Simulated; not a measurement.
Program: an electronic-structure code.

Input:

```yaml
accuracy: low
crystal:
  lattice:
    - [7.916289, 0.0, 0.0]
    - [0.0, 6.063, 0.0]
    - [0.0, 0.0, 22.89422]
  atoms:
    - { symbol: H, position: [0.0, 0.0, 0.04367913] }
    - { symbol: Br, position: [0.13561835, -0.007083, 0.0859238] }
    - { symbol: H, position: [0.55916479, 0.6081726, 0.09541737] }
    - { symbol: Br, position: [0.5, 0.5, 0.04367913] }
    - { symbol: H, position: [0.15812446, 0.49919478, 0.08108029] }
    - { symbol: Br, position: [0.0, 0.5, 0.04367913] }
    - { symbol: H, position: [0.5, 0.0, 0.04367913] }
    - { symbol: Br, position: [0.6403246, 0.00716905, 0.08685442] }
    - { symbol: H, position: [0.49183261, 0.00747864, 0.2820015] }
    - { symbol: Br, position: [0.83666629, 0.00241533, 0.29890247] }
    - { symbol: H, position: [0.15263844, 0.51967997, 0.26075623] }
    - { symbol: Br, position: [1.06862175, 0.51418838, 0.20634581] }
    - { symbol: H, position: [0.69971874, 0.43393813, 0.23664135] }
    - { symbol: Br, position: [0.54732427, 0.48414648, 0.20316076] }
    - { symbol: H, position: [1.00459939, -0.01851652, 0.2729432] }
    - { symbol: Br, position: [0.32295032, -0.0348564, 0.30034889] }
    - { symbol: H, position: [1.11139253, -0.07301143, 0.42562642] }
    - { symbol: Br, position: [0.21871462, 0.0043815, 0.47147842] }
    - { symbol: H, position: [0.69422541, 0.49989061, 0.41633245] }
    - { symbol: Br, position: [0.55378604, 0.51243125, 0.37604002] }
    - { symbol: H, position: [0.16417589, 0.44985538, 0.41900692] }
    - { symbol: Br, position: [1.04257228, 0.51807096, 0.37607932] }
    - { symbol: H, position: [0.69920986, 0.12227511, 0.41424609] }
    - { symbol: Br, position: [0.70036305, 0.01239356, 0.47114685] }
basis:
  ecutwfc: 420.0
kpoints:
  mp_grid: { grid: [1, 2, 1] }
hamiltonian:
  xc: pbesol
scf:
  occupations: { method: fermi_dirac, width: 0.02 }
  lower_state_search: "off"
  max_iter: 53
md:
  timestep: 0.5
  n_steps: 25
  ensemble: NVE
  temperature: 1000.0
  initial_velocities: maxwell_boltzmann
  seed: 926850
  friction: 0.05
  constraints: [{ sites: [0, 3, 5, 6] }]
```

Launched with:

```bash
$ dft run input.yaml --threads 1 --pin off --max-ram 3072MiB --backend cpu --events-out ev --progress --plain --runs-dir out
```

**Question.** What happens when this is run?

**Answer.** The input was rejected before any iteration.

```
Error: YAML parse error: error: line 45 column 13: unknown variant `NVE`, expected one of nve, nve_milne, nvt_langevin, nvt_nose_hoover, npt_langevin
  --> <input>:45:13
   |
43 |   timestep: 0.5
44 |   n_steps: 25
45 |   ensemble: NVE
   |             ^ unknown variant `NVE`, expected one of nve, nve_milne, nvt_langevin, nvt_nose_hoover, npt_langevin
46 |   temperature: 1000.0
47 |   initial_velocities: maxwell_boltzmann
```

The PBEsol dynamics run behind this (24 atoms in its input) lasted 0.02 s of wall time on one thread of Arm Neoverse V2. The host was shared, and the program was a development build.
